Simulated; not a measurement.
# MgH2: a test of stability by relaxation, part 3 of 3

This session takes MgH2 and sets out to relax the cell and disturb the structure and relax it again.

DFT PBE+D3(BJ), scalar-relativistic, plane waves, PAW.

### 8 Relaxing from there

input.yaml

```yaml
crystal:
  lattice:
    - [0.0542643289, 2.3035007885, 2.3325825436]
    - [2.4004099373, -0.0152096466, 2.4020565191]
    - [2.3031836371, 2.2757484638, 0.0820166536]
  atoms:
    - { symbol: Mg, position: [0.0905887666, -0.0525470167, 0.0108763141] }
    - { symbol: H, position: [0.5944168409, 0.8062127791, 0.733367703] }
    - { symbol: H, position: [0.3149943925, 0.2463342375, 0.2557559829] }
basis:
  ecutwfc: 420
kpoints:
  mp_grid: { grid: [12, 12, 12] }
hamiltonian:
  xc: pbe
  dispersion: d3bj
scf:
  occupations: { method: gaussian, width: 0.15 }
output:
  forces: true
  stress: true
  eigenvalues: true
relax:
  adjacent_minimum: "off"
  f_tol: 0.01
  max_steps: 80
  cell: { stress_tol: 0.1 }
```

Run with:

```
$ dft run input.yaml --threads 1 --pin off --max-ram 2560MiB --backend cpu --events-out ev --progress --plain --runs-dir out
```

Log:

```text
Warning: RAYON_NUM_THREADS=1 ignored (pool sized by the plan → 1); use --threads N
Engine: dft, aarch64-unknown-linux-gnu
Pseudopotentials: kind: paw
Pseudopotential: Mg, paw, valence charge 10, recommended cutoff 420 eV (normal), Mg.paw
Pseudopotential: H, paw, valence charge 1, recommended cutoff 420 eV (normal), H.paw
Functional definition: PBE
  parameter kappa = 0.804
  parameter beta = 0.06672455060314922
  exchange = pbe_x(kappa = kappa, mu = beta*pi^2/3)
  correlation = pbe_c(beta = beta)
Crystal: 3 atoms, lattice volume = 24.818 Å³
Basis set: ecut = 420 eV, 501 PW (Γ), exchange–correlation on 48×48×48 points (8 copies of the dense FFT grid, shifted against one another)
Bands: 10, of which v1, the nominal top of the filled ones, is band 6 counted from 1 (5 counted from 0)
Symmetry: 1 space group operations
Space group: P1 (ITA 1), of the structure as read, at distance tolerance 2.9e-5 Å
k-points: 868 of 1728 (time reversal used)
Non-local potential: Mg, projectors of the file, l = 0: 3, l = 1: 2, l = 2: 1
Non-local potential: H, projectors of the file, l = 0: 2, l = 1: 1
PAW form: soft (Blöchl's): semilocal exchange-correlation on the pseudo side does not see the compensation charge
PAW one-centre angular grid: Mg, 110 points (default); XC on 64 Gauss nodes
PAW one-centre angular grid: H, 110 points (default); XC on 64 Gauss nodes
Initial density: superposition of atomic densities (neutral atoms: chi_scale 0, normalization atom), corrected by the library's trained network
Initial wavefunctions: pseudopotential atomic-orbital guess
Functional: x = pbe(κ = 0.804, μ = 0.2195149727645171), c = pbe(β = 0.06672455060314922)
SCF iter   1: F=—  HF=-1954.481615 eV  |F-HF|=—  |Δ(HF+E_count)|=         —  Δρ=9.84e-3  dr2=2.12e-2  ethr=1.77e-3  ⟨swp⟩=5.0  Hψ=56155  notcnv=0
preconditioner: auto → none  [metal: Δε(μ)=0.008 eV  Ē_g=12.023 eV  σ=0.150 eV  W_gap=0.03  n_scr=6 (ndim 8)  ℏωp=14.9 eV  f_vac=0.000  D(μ)=0.27/eV (n_scr^D=0)  sad-step TF]
SCF iter   2: F=—  HF=-1954.477131 eV  |F-HF|=—  |Δ(HF+E_count)|=   4.48e-3  Δρ=5.53e-3  dr2=7.50e-3  ethr=1.77e-4  ⟨swp⟩=1.0  Hψ=15624  notcnv=0
SCF iter   3: F=—  HF=-1954.475436 eV  |F-HF|=—  |Δ(HF+E_count)|=   1.69e-3  Δρ=8.62e-4  dr2=6.64e-5  ethr=6.25e-5  ⟨swp⟩=2.0  Hψ=10380  notcnv=0
SCF iter   4: F=—  HF=-1954.475454 eV  |F-HF|=—  |Δ(HF+E_count)|=   1.77e-5  Δρ=2.10e-4  dr2=6.61e-6  ethr=5.54e-7  ⟨swp⟩=2.0  Hψ=13912  notcnv=0
SCF iter   5: F=—  HF=-1954.475452 eV  |F-HF|=—  |Δ(HF+E_count)|=   1.99e-6  Δρ=4.38e-5  dr2=1.92e-7  ethr=5.51e-8  ⟨swp⟩=2.0  Hψ=13090  notcnv=0
SCF iter   6: F=-1954.475452 eV  HF=-1954.475452 eV  |F-HF|=7.59e-9  |Δ(HF+E_count)|=   1.46e-7  Δρ=7.32e-6  dr2=1.29e-8  ethr=8.33e-10  ⟨swp⟩=5.1  Hψ=41798  notcnv=0
SCF 1 converged in 6 iterations: F = -1954.475452 eV  dr2 = 1.29e-8
relax step   1: F+E_penalty+E_count = -1954.47545182 eV  Δ(F+E_penalty+E_count) = +0.000e0 eV  max|allowed force component| = 4.711e0 eV/Å  Δτ_max = 0.0000 Å  P = +19.903 GPa  Ω = 24.818 Å³  (6 SCF iters, dr2 threshold 1.00e-7 eV, accepted)
Crystal: 3 atoms, lattice volume = 25.035 Å³
Basis set: ecut = 420 eV, 505 PW (Γ), exchange–correlation on 48×48×48 points (8 copies of the dense FFT grid, shifted against one another)
Initial density: handed on by an earlier stage of this run
Initial wavefunctions: those handed on with the density
iter 1 solved again at ethr=1.10e-3 eV; its pass at ethr=3.10e-3 eV (dr2=1.32e-1 eV) is discarded
SCF iter   1: F=—  HF=-1955.627353 eV  |F-HF|=—  |Δ(HF+E_count)|=         —  Δρ=2.73e-2  dr2=1.32e-1  ethr=1.10e-3  ⟨swp⟩=1.0  Hψ=76259  notcnv=0
preconditioner: auto → none  [metal: Δε(μ)=0.023 eV  Ē_g=12.015 eV  σ=0.150 eV  W_gap=0.09  n_scr=8 (ndim 8)  ℏωp=14.8 eV  f_vac=0.000  D(μ)=0.26/eV (n_scr^D=0)]
SCF iter   2: F=—  HF=-1955.590975 eV  |F-HF|=—  |Δ(HF+E_count)|=   3.64e-2  Δρ=1.15e-2  dr2=1.78e-2  ethr=1.10e-3  ⟨swp⟩=1.8  Hψ=9921  notcnv=0
SCF iter   3: F=—  HF=-1955.587617 eV  |F-HF|=—  |Δ(HF+E_count)|=   3.36e-3  Δρ=1.38e-3  dr2=1.37e-4  ethr=1.49e-4  ⟨swp⟩=2.0  Hψ=9858  notcnv=0
SCF iter   4: F=—  HF=-1955.587691 eV  |F-HF|=—  |Δ(HF+E_count)|=   7.38e-5  Δρ=3.37e-4  dr2=9.63e-6  ethr=1.14e-6  ⟨swp⟩=2.1  Hψ=10627  notcnv=0
SCF iter   5: F=-1955.587697 eV  HF=-1955.587697 eV  |F-HF|=6.80e-9  |Δ(HF+E_count)|=   6.50e-6  Δρ=3.45e-5  dr2=1.17e-7  ethr=2.50e-9  ⟨swp⟩=4.5  Hψ=52555  notcnv=0
SCF 2 converged in 5 iterations: F = -1955.587697 eV  dr2 = 1.17e-7
relax step   2: F+E_penalty+E_count = -1955.58769743 eV  Δ(F+E_penalty+E_count) = -1.112e0 eV  max|allowed force component| = 2.109e0 eV/Å  Δτ_max = 0.1968 Å  P = +10.237 GPa  Ω = 25.035 Å³  energy of the carried Pulay correction = -2.200e-4 eV  (5 SCF iters, dr2 threshold 3.00e-7 eV, accepted)
Crystal: 3 atoms, lattice volume = 25.361 Å³
Basis set: ecut = 420 eV, 511 PW (Γ), exchange–correlation on 48×48×48 points (8 copies of the dense FFT grid, shifted against one another)
iter 1 solved again at ethr=1.13e-3 eV; its pass at ethr=3.10e-3 eV (dr2=1.35e-1 eV) is discarded
SCF iter   1: F=—  HF=-1956.118911 eV  |F-HF|=—  |Δ(HF+E_count)|=         —  Δρ=2.60e-2  dr2=1.36e-1  ethr=1.13e-3  ⟨swp⟩=1.0  Hψ=75923  notcnv=0
preconditioner: auto → none  [metal: Δε(μ)=0.022 eV  Ē_g=11.958 eV  σ=0.150 eV  W_gap=0.08  n_scr=6 (ndim 8)  ℏωp=14.7 eV  f_vac=0.000  D(μ)=0.24/eV (n_scr^D=0)]
SCF iter   2: F=—  HF=-1956.080496 eV  |F-HF|=—  |Δ(HF+E_count)|=   3.84e-2  Δρ=1.07e-2  dr2=1.80e-2  ethr=1.13e-3  ⟨swp⟩=1.5  Hψ=9229  notcnv=0
SCF iter   3: F=—  HF=-1956.076650 eV  |F-HF|=—  |Δ(HF+E_count)|=   3.85e-3  Δρ=1.22e-3  dr2=1.15e-4  ethr=1.50e-4  ⟨swp⟩=2.0  Hψ=9801  notcnv=0
SCF iter   4: F=—  HF=-1956.076746 eV  |F-HF|=—  |Δ(HF+E_count)|=   9.54e-5  Δρ=2.89e-4  dr2=7.51e-6  ethr=9.60e-7  ⟨swp⟩=2.0  Hψ=10165  notcnv=0
SCF iter   5: F=-1956.076750 eV  HF=-1956.076750 eV  |F-HF|=2.60e-8  |Δ(HF+E_count)|=   4.91e-6  Δρ=2.34e-5  dr2=5.89e-8  ethr=2.50e-9  ⟨swp⟩=4.9  Hψ=51249  notcnv=0
SCF 3 converged in 5 iterations: F = -1956.076750 eV  dr2 = 5.89e-8
relax step   3: F+E_penalty+E_count = -1956.07675047 eV  Δ(F+E_penalty+E_count) = -4.891e-1 eV  max|allowed force component| = 8.401e-1 eV/Å  Δτ_max = 0.1949 Å  P = +3.179 GPa  Ω = 25.361 Å³  energy of the carried Pulay correction = -5.452e-4 eV  (5 SCF iters, dr2 threshold 3.00e-7 eV, accepted)
Crystal: 3 atoms, lattice volume = 25.578 Å³
iter 1 solved again at ethr=4.95e-4 eV; its pass at ethr=3.10e-3 eV (dr2=5.94e-2 eV) is discarded
SCF iter   1: F=—  HF=-1956.244408 eV  |F-HF|=—  |Δ(HF+E_count)|=         —  Δρ=1.87e-2  dr2=5.95e-2  ethr=4.95e-4  ⟨swp⟩=1.0  Hψ=76434  notcnv=0
preconditioner: auto → none  [metal: Δε(μ)=0.008 eV  Ē_g=11.921 eV  σ=0.150 eV  W_gap=0.03  n_scr=8 (ndim 8)  ℏωp=14.7 eV  f_vac=0.000  D(μ)=0.26/eV (n_scr^D=0)]
SCF iter   2: F=—  HF=-1956.230726 eV  |F-HF|=—  |Δ(HF+E_count)|=   1.37e-2  Δρ=8.22e-3  dr2=9.57e-3  ethr=4.95e-4  ⟨swp⟩=1.0  Hψ=8680  notcnv=0
SCF iter   3: F=—  HF=-1956.228892 eV  |F-HF|=—  |Δ(HF+E_count)|=   1.83e-3  Δρ=6.93e-4  dr2=3.67e-5  ethr=7.97e-5  ⟨swp⟩=1.5  Hψ=9299  notcnv=0
SCF iter   4: F=—  HF=-1956.228934 eV  |F-HF|=—  |Δ(HF+E_count)|=   4.13e-5  Δρ=1.30e-4  dr2=2.14e-6  ethr=3.06e-7  ⟨swp⟩=2.9  Hψ=13740  notcnv=0
SCF iter   5: F=-1956.228934 eV  HF=-1956.228934 eV  |F-HF|=6.12e-8  |Δ(HF+E_count)|=   6.24e-7  Δρ=2.16e-5  dr2=4.82e-8  ethr=2.50e-9  ⟨swp⟩=7.0  Hψ=50698  notcnv=0
SCF 4 converged in 5 iterations: F = -1956.228934 eV  dr2 = 4.82e-8
relax step   4: F+E_penalty+E_count = -1956.22893443 eV  Δ(F+E_penalty+E_count) = -1.522e-1 eV  max|allowed force component| = 7.646e-3 eV/Å  Δτ_max = 0.1408 Å  P = +0.492 GPa  Ω = 25.578 Å³  energy of the carried Pulay correction = -7.593e-4 eV  (5 SCF iters, dr2 threshold 3.00e-7 eV, accepted)
Crystal: 3 atoms, lattice volume = 25.650 Å³
Basis set: ecut = 420 eV, 515 PW (Γ), exchange–correlation on 48×48×48 points (8 copies of the dense FFT grid, shifted against one another)
iter 1 solved again at ethr=4.48e-7 eV; its pass at ethr=3.10e-3 eV (dr2=5.37e-5 eV) is discarded
SCF iter   1: F=—  HF=-1956.230532 eV  |F-HF|=—  |Δ(HF+E_count)|=         —  Δρ=5.76e-4  dr2=5.28e-5  ethr=4.48e-7  ⟨swp⟩=3.0  Hψ=69709  notcnv=0
preconditioner: auto → none  [metal: Δε(μ)=0.010 eV  Ē_g=11.901 eV  σ=0.150 eV  W_gap=0.04  n_scr=8 (ndim 8)  ℏωp=14.7 eV  f_vac=0.000  D(μ)=0.27/eV (n_scr^D=0)]
SCF iter   2: F=—  HF=-1956.230549 eV  |F-HF|=—  |Δ(HF+E_count)|=   1.72e-5  Δρ=2.57e-4  dr2=9.40e-6  ethr=4.40e-7  ⟨swp⟩=1.0  Hψ=8680  notcnv=0
SCF iter   3: F=-1956.230553 eV  HF=-1956.230553 eV  |F-HF|=9.83e-8  |Δ(HF+E_count)|=   3.85e-6  Δρ=3.33e-5  dr2=1.36e-7  ethr=2.50e-9  ⟨swp⟩=3.8  Hψ=41109  notcnv=0
SCF 5 converged in 3 iterations: F = -1956.230553 eV  dr2 = 1.36e-7
relax step   5: F+E_penalty+E_count = -1956.23055291 eV  Δ(F+E_penalty+E_count) = -1.618e-3 eV  max|allowed force component| = 7.579e-3 eV/Å  Δτ_max = 0.0038 Å  P = +0.247 GPa  Ω = 25.650 Å³  energy of the carried Pulay correction = -8.302e-4 eV  (3 SCF iters, dr2 threshold 3.00e-7 eV, accepted)
Crystal: 3 atoms, lattice volume = 25.698 Å³
Basis set: ecut = 420 eV, 531 PW (Γ), exchange–correlation on 48×48×48 points (8 copies of the dense FFT grid, shifted against one another)
iter 1 solved again at ethr=9.58e-6 eV; its pass at ethr=3.10e-3 eV (dr2=1.15e-3 eV) is discarded
SCF iter   1: F=—  HF=-1956.234287 eV  |F-HF|=—  |Δ(HF+E_count)|=         —  Δρ=2.72e-3  dr2=1.19e-3  ethr=9.58e-6  ⟨swp⟩=2.5  Hψ=75869  notcnv=0
preconditioner: auto → none  [metal: Δε(μ)=0.000 eV  Ē_g=11.878 eV  σ=0.150 eV  W_gap=0.00  n_scr=8 (ndim 8)  ℏωp=14.7 eV  f_vac=0.000  D(μ)=0.27/eV (n_scr^D=0)]
SCF iter   2: F=—  HF=-1956.234518 eV  |F-HF|=—  |Δ(HF+E_count)|=   2.31e-4  Δρ=1.34e-3  dr2=2.55e-4  ethr=9.58e-6  ⟨swp⟩=1.0  Hψ=8680  notcnv=0
SCF iter   3: F=—  HF=-1956.234671 eV  |F-HF|=—  |Δ(HF+E_count)|=   1.53e-4  Δρ=1.15e-4  dr2=1.87e-6  ethr=2.13e-6  ⟨swp⟩=2.0  Hψ=10346  notcnv=0
SCF iter   4: F=-1956.234672 eV  HF=-1956.234672 eV  |F-HF|=3.49e-9  |Δ(HF+E_count)|=   1.78e-6  Δρ=7.29e-6  dr2=5.82e-9  ethr=2.50e-9  ⟨swp⟩=6.9  Hψ=47959  notcnv=0
SCF 6 converged in 4 iterations: F = -1956.234672 eV  dr2 = 5.82e-9
relax step   6: F+E_penalty+E_count = -1956.23467240 eV  Δ(F+E_penalty+E_count) = -4.119e-3 eV  max|allowed force component| = 1.627e-3 eV/Å  Δτ_max = 0.0135 Å  P = -0.104 GPa  Ω = 25.698 Å³  energy of the carried Pulay correction = -8.774e-4 eV  (4 SCF iters, dr2 threshold 3.00e-7 eV, accepted)
Crystal: 3 atoms, lattice volume = 25.636 Å³
iter 1 solved again at ethr=1.68e-7 eV; its pass at ethr=3.10e-3 eV (dr2=2.02e-5 eV) is discarded
SCF iter   1: F=—  HF=-1956.234783 eV  |F-HF|=—  |Δ(HF+E_count)|=         —  Δρ=3.60e-4  dr2=2.15e-5  ethr=1.68e-7  ⟨swp⟩=3.0  Hψ=68653  notcnv=0
preconditioner: auto → none  [metal: Δε(μ)=0.001 eV  Ē_g=11.896 eV  σ=0.150 eV  W_gap=0.00  n_scr=8 (ndim 8)  ℏωp=14.7 eV  f_vac=0.000  D(μ)=0.27/eV (n_scr^D=0)]
SCF iter   2: F=—  HF=-1956.234805 eV  |F-HF|=—  |Δ(HF+E_count)|=   2.25e-5  Δρ=1.64e-4  dr2=4.00e-6  ethr=1.68e-7  ⟨swp⟩=1.0  Hψ=8680  notcnv=0
SCF iter   3: F=-1956.234807 eV  HF=-1956.234807 eV  |F-HF|=4.08e-8  |Δ(HF+E_count)|=   1.61e-6  Δρ=1.88e-5  dr2=4.60e-8  ethr=8.48e-10  ⟨swp⟩=3.4  Hψ=36099  notcnv=0
SCF 7 converged in 3 iterations: F = -1956.234807 eV  dr2 = 4.60e-8
relax step   7: F+E_penalty+E_count = -1956.23480673 eV  Δ(F+E_penalty+E_count) = -1.343e-4 eV  max|allowed force component| = 2.215e-4 eV/Å  Δτ_max = 0.0020 Å  P = +0.045 GPa  Ω = 25.636 Å³  energy of the carried Pulay correction = -8.167e-4 eV  (3 SCF iters, dr2 threshold 1.02e-7 eV, accepted)
Initial wavefunctions: pseudopotential atomic-orbital guess (no wavefunctions were taken with the density)
iter 1 solved again at ethr=4.90e-8 eV; its pass at ethr=3.10e-3 eV (dr2=5.88e-6 eV) is discarded
SCF iter   1: F=—  HF=-1956.235536 eV  |F-HF|=—  |Δ(HF+E_count)|=         —  Δρ=3.14e-4  dr2=1.22e-6  ethr=4.90e-8  ⟨swp⟩=3.4  Hψ=80497  notcnv=0
preconditioner: auto → none  [metal: Δε(μ)=0.002 eV  Ē_g=11.895 eV  σ=0.150 eV  W_gap=0.01  n_scr=8 (ndim 8)  ℏωp=14.7 eV  f_vac=0.000  D(μ)=0.27/eV (n_scr^D=0)]
SCF iter   2: F=—  HF=-1956.235738 eV  |F-HF|=—  |Δ(HF+E_count)|=   2.02e-4  Δρ=1.57e-4  dr2=2.85e-7  ethr=1.01e-8  ⟨swp⟩=2.0  Hψ=10452  notcnv=0
SCF iter   3: F=—  HF=-1956.235798 eV  |F-HF|=—  |Δ(HF+E_count)|=   6.00e-5  Δρ=8.28e-6  dr2=2.22e-9  ethr=2.37e-9  ⟨swp⟩=2.0  Hψ=10457  notcnv=0
SCF iter   4: F=-1956.235798 eV  HF=-1956.235798 eV  |F-HF|=3.81e-10  |Δ(HF+E_count)|=   9.68e-8  Δρ=9.85e-7  dr2=5.96e-11  ethr=1.00e-12  ⟨swp⟩=5.8  Hψ=40586  notcnv=0
SCF 8 converged in 4 iterations: F = -1956.235798 eV  dr2 = 5.96e-11
relax step   8: F+E_penalty+E_count = -1956.23579783 eV  Δ(F+E_penalty+E_count) = -9.911e-4 eV  max|allowed force component| = 3.277e-4 eV/Å  Δτ_max = 0.0000 Å  P = +0.062 GPa  Ω = 25.636 Å³  stress off target by 1.09e-1 GPa  SCF on the basis re-selected at this cell (its energy is not comparable with the rows above)  (4 SCF iters)
basis re-selected at this cell: Δ(F+E_penalty+E_count) = -9.911e-4 eV, ΔP = +0.018 GPa vs the last step (what re-selecting the basis moved, of the pressure what is left beyond the Pulay correction that the steps carried, after the strain that the cell walked since its last selection, with what the two solves' SCF thresholds leave and, on support functions, any second-order correction that the steps lacked; it is no measure of the basis error at this ecutwfc). This SCF's stress stands 1.09e-1 GPa from its target on what of the cell is left free (relax.cell.stress_tol is 1.00e-1 GPa) and its largest allowed force component is 3.28e-4 eV/Å (relax.f_tol is 1.00e-2 eV/Å): not within both, so this SCF does not close the relaxation
Crystal: 3 atoms, lattice volume = 25.661 Å³
iter 1 solved again at ethr=3.72e-8 eV; its pass at ethr=3.10e-3 eV (dr2=4.47e-6 eV) is discarded
SCF iter   1: F=—  HF=-1956.235776 eV  |F-HF|=—  |Δ(HF+E_count)|=         —  Δρ=1.70e-4  dr2=4.76e-6  ethr=3.72e-8  ⟨swp⟩=3.1  Hψ=69176  notcnv=0
preconditioner: auto → none  [metal: Δε(μ)=0.215 eV  Ē_g=11.886 eV  σ=0.150 eV  W_gap=0.49  n_scr=8 (ndim 8)  ℏωp=14.7 eV  f_vac=0.000  D(μ)=0.27/eV (n_scr^D=0)]
SCF iter   2: F=—  HF=-1956.235798 eV  |F-HF|=—  |Δ(HF+E_count)|=   2.18e-5  Δρ=7.78e-5  dr2=8.85e-7  ethr=3.72e-8  ⟨swp⟩=1.5  Hψ=9553  notcnv=0
SCF iter   3: F=-1956.235798 eV  HF=-1956.235798 eV  |F-HF|=6.46e-9  |Δ(HF+E_count)|=   3.92e-7  Δρ=1.09e-5  dr2=1.49e-8  ethr=2.47e-10  ⟨swp⟩=3.2  Hψ=33516  notcnv=0
SCF 9 converged in 3 iterations: F = -1956.235798 eV  dr2 = 1.49e-8
relax step   9: F+E_penalty+E_count = -1956.23579802 eV  Δ(F+E_penalty+E_count) = -1.918e-7 eV  max|allowed force component| = 1.539e-4 eV/Å  Δτ_max = 0.0009 Å  P = +0.001 GPa  Ω = 25.661 Å³  energy of the carried Pulay correction = -2.199e-5 eV  (3 SCF iters, dr2 threshold 2.97e-8 eV, accepted)
iter 1 solved again at ethr=3.80e-8 eV; its pass at ethr=3.10e-3 eV (dr2=4.56e-6 eV) is discarded
SCF iter   1: F=—  HF=-1956.235751 eV  |F-HF|=—  |Δ(HF+E_count)|=         —  Δρ=1.17e-4  dr2=9.14e-8  ethr=3.80e-8  ⟨swp⟩=3.3  Hψ=80571  notcnv=0
SCF iter   2: F=—  HF=-1956.235810 eV  |F-HF|=—  |Δ(HF+E_count)|=   5.91e-5  Δρ=5.84e-5  dr2=2.21e-8  ethr=7.61e-10  ⟨swp⟩=2.0  Hψ=13931  notcnv=0
SCF iter   3: F=—  HF=-1956.235823 eV  |F-HF|=—  |Δ(HF+E_count)|=   1.23e-5  Δρ=8.79e-6  dr2=1.02e-9  ethr=1.84e-10  ⟨swp⟩=2.3  Hψ=10434  notcnv=0
SCF iter   4: F=-1956.235823 eV  HF=-1956.235823 eV  |F-HF|=2.08e-10  |Δ(HF+E_count)|=   2.69e-7  Δρ=5.76e-7  dr2=3.40e-11  ethr=1.00e-12  ⟨swp⟩=5.8  Hψ=38469  notcnv=0
SCF 10 converged in 4 iterations: F = -1956.235823 eV  dr2 = 3.40e-11
relax step  10: F+E_penalty+E_count = -1956.23582291 eV  Δ(F+E_penalty+E_count) = -2.489e-5 eV  max|allowed force component| = 1.312e-4 eV/Å  Δτ_max = 0.0000 Å  P = +0.001 GPa  Ω = 25.661 Å³  stress off target by 1.31e-2 GPa  SCF on the basis re-selected at this cell (its energy is not comparable with the rows above)  (4 SCF iters)
basis re-selected at this cell: Δ(F+E_penalty+E_count) = -2.489e-5 eV, ΔP = +0.001 GPa vs the last step (what re-selecting the basis moved, of the pressure what is left beyond the Pulay correction that the steps carried, after the strain that the cell walked since its last selection, with what the two solves' SCF thresholds leave and, on support functions, any second-order correction that the steps lacked; it is no measure of the basis error at this ecutwfc). This SCF's stress stands 1.31e-2 GPa from its target on what of the cell is left free (relax.cell.stress_tol is 1.00e-1 GPa) and its largest allowed force component is 1.31e-4 eV/Å (relax.f_tol is 1.00e-2 eV/Å): within both
SCF converged after 4 iterations
Free energy (F): -1956.235823 eV
Harris-Foulkes:  -1956.235823 eV  (|F-HF|=2.08e-10)
Internal energy: -1956.232744 eV  (E = F + TS)
E sigma→0 (E₀):  -1956.234283 eV
Entropy (-TS):   -0.003079 eV (-1.026 meV/atom)
Fermi energy:    6.160345 eV
--- Per-component energies (eV) ---
  E_band       = -358.264376
  E_kinetic    = 105.858515
  E_local      = -1621.634013  (includes V_loc(G=0)·N_el)
  E_nonlocal   = 97.861932
  E_hartree    = 575.707757
  E_xc         = -48.277632
  E_vxc        = -62.376778  (∫ρ·V_xc dr)
  E_paw        = -293.458518  (= ΣΔE_a)
  E_vpaw       = -29.386931  (= ΣTr[D̂ρ^β])
  E_aug_tail   = -0.002446  (compensation charges beyond the density's cutoff)
  E_ewald      = -771.804985
  E_disp       = -0.483356  (pairwise vdW)
  E_smearing   = -0.003079  (= −TS)
  E_closure    = 0.000000  (closes the sum)
  Σ components = -1956.235823   (vs F -1956.235823, Δ=0.00e0)
--- Forces (eV/Å), atoms counted from 1 ---
  atom   1  Mg    -0.00000381     0.00000186     0.00002052
  atom   2  H     -0.00000412    -0.00013118     0.00001336
  atom   3  H      0.00000793     0.00012932    -0.00003388
  max |Σ_I F_I| component: 2.93e-9 eV/Å
--- Stress (GPa, compression-positive) ---
        0.001492       0.004677      -0.010921
        0.004677       0.000568       0.000161
       -0.010921       0.000161       0.001243
  P = ⅓ Tr σ = 0.0011 GPa (0.011 kbar)
--- Band table (eV; the first three rows and the last of 868) ---
  k-point 0: bands = ["-70.2480", "-36.9916", "-36.9914", "-36.9913", "-4.1416", "7.1411", "15.6425", "15.6559", "15.6691", "18.5238"]
  k-point 1: bands = ["-70.2479", "-36.9929", "-36.9918", "-36.9916", "-4.0093", "6.8350", "15.0441", "15.4643", "15.4783", "18.5938"]
  k-point 2: bands = ["-70.2476", "-36.9971", "-36.9924", "-36.9923", "-3.6151", "5.9743", "14.0713", "15.1436", "15.1567", "17.4399"]
  k-point 867: bands = ["-70.2463", "-37.0147", "-36.9949", "-36.9947", "0.2642", "0.3518", "13.0996", "13.8304", "15.3308", "15.3449"]
--- Relaxed structure (8 steps of the walk, 8 accepted, 2 SCFs on fresh bases) ---
  F+E_penalty+E_count = -1956.23582291 eV   max|allowed force component| = 1.312e-4 eV/Å   (the final SCF, on the basis selected at the relaxed cell)
  cell:  # Å, volume = 25.6606 Å³
    - [0.0007565386712983097, 2.3410483557235047, 2.3410419138799]
    - [2.342346618552842, -0.0005692526853974542, 2.3423522126562224]
    - [2.3405153387329425, 2.3405216253431305, 0.0012793402806271503]
  atoms:
    - { symbol: Mg, position: [-1.0147542227174983e-6, -5.786746137094885e-7, 8.69546088279804e-7] }
    - { symbol: H, position: [0.7500411192563049, 0.7499060356697755, 0.7500930207076127] }
    - { symbol: H, position: [0.2499598954979173, 0.25009454290483835, 0.24990610974629945] }
```

Run time: 4.2 min. Hardware: 1 thread of Arm Neoverse V1, shared host; peak memory 0.59 GiB.

Relaxation path:

| step | E - E(step 1) (eV/cell) | largest force component (eV/Å) | pressure (GPa) | volume (Å³) |
| --- | --- | --- | --- | --- |
| 1 | 0.0000 | 4.7110 | 19.90 | 24.82 |
| 2 | -1.1122 | 2.1092 | 10.24 | 25.04 |
| 3 | -1.6013 | 0.8401 | 3.18 | 25.36 |
| 4 | -1.7535 | 0.0076 | 0.49 | 25.58 |
| 5 | -1.7551 | 0.0076 | 0.25 | 25.65 |
| 6 | -1.7592 | 0.0016 | -0.10 | 25.70 |
| 7 | -1.7594 | 0.0002 | 0.04 | 25.64 |
| 8 | -1.7603 | 0.0003 | 0.06 | 25.64 |
| 9 | -1.7603 | 0.0002 | 0.00 | 25.66 |
| 10 | -1.7604 | 0.0001 | 0.00 | 25.66 |

Step 1 is the start. Steps 8, 10 each repeat the geometry before them on a plane-wave basis chosen anew, so the energy can jump there without any move.

|  | before | after | change |
| --- | --- | --- | --- |
| a (Å) | 3.279 | 3.311 | +1.0 % |
| b (Å) | 3.396 | 3.313 | -2.5 % |
| c (Å) | 3.239 | 3.310 | +2.2 % |
| α (°) | 58.84 | 59.99 | +2.0 % |
| β (°) | 58.44 | 59.97 | +2.6 % |
| γ (°) | 59.22 | 60.00 | +1.3 % |
| volume (Å³/atom) | 8.27 | 8.55 | +3.4 % |
| shortest distance (Å) | 1.359 | 2.027 | +49.1 % |
| space group (0.01 Å) | P1 | Fm-3m | changed |

### 9 What came out

The summary covers parts 1 to 3. 

```
                                       quantity                                                                      value
                    relaxed cell (conventional)  a = 4.683 Å, b = 4.683 Å, c = 4.683 Å, α = 90.00°, β = 90.00°, γ = 90.00°
                           space group (0.01 Å)                                                            Fm-3m (No. 225)
                                         volume                                                               8.56 Å³/atom
                        cost of the disturbance                                                             586.8 meV/atom
      end of the relaxation, from the reference                                                              -0.0 meV/atom
                              final space group                                  Fm-3m (tolerance 0.05 Å; reference Fm-3m)
                                  volume change                                                                    -0.05 %
step 5, run with chi_scale 0.1 (against step 4)                                                               0.0 meV/atom
```

The cell shrank by 4.9 % in volume on relaxing. The relaxation returns to the undisturbed structure, within 1.5 meV/atom: a sign of a true local minimum against this disturbance.
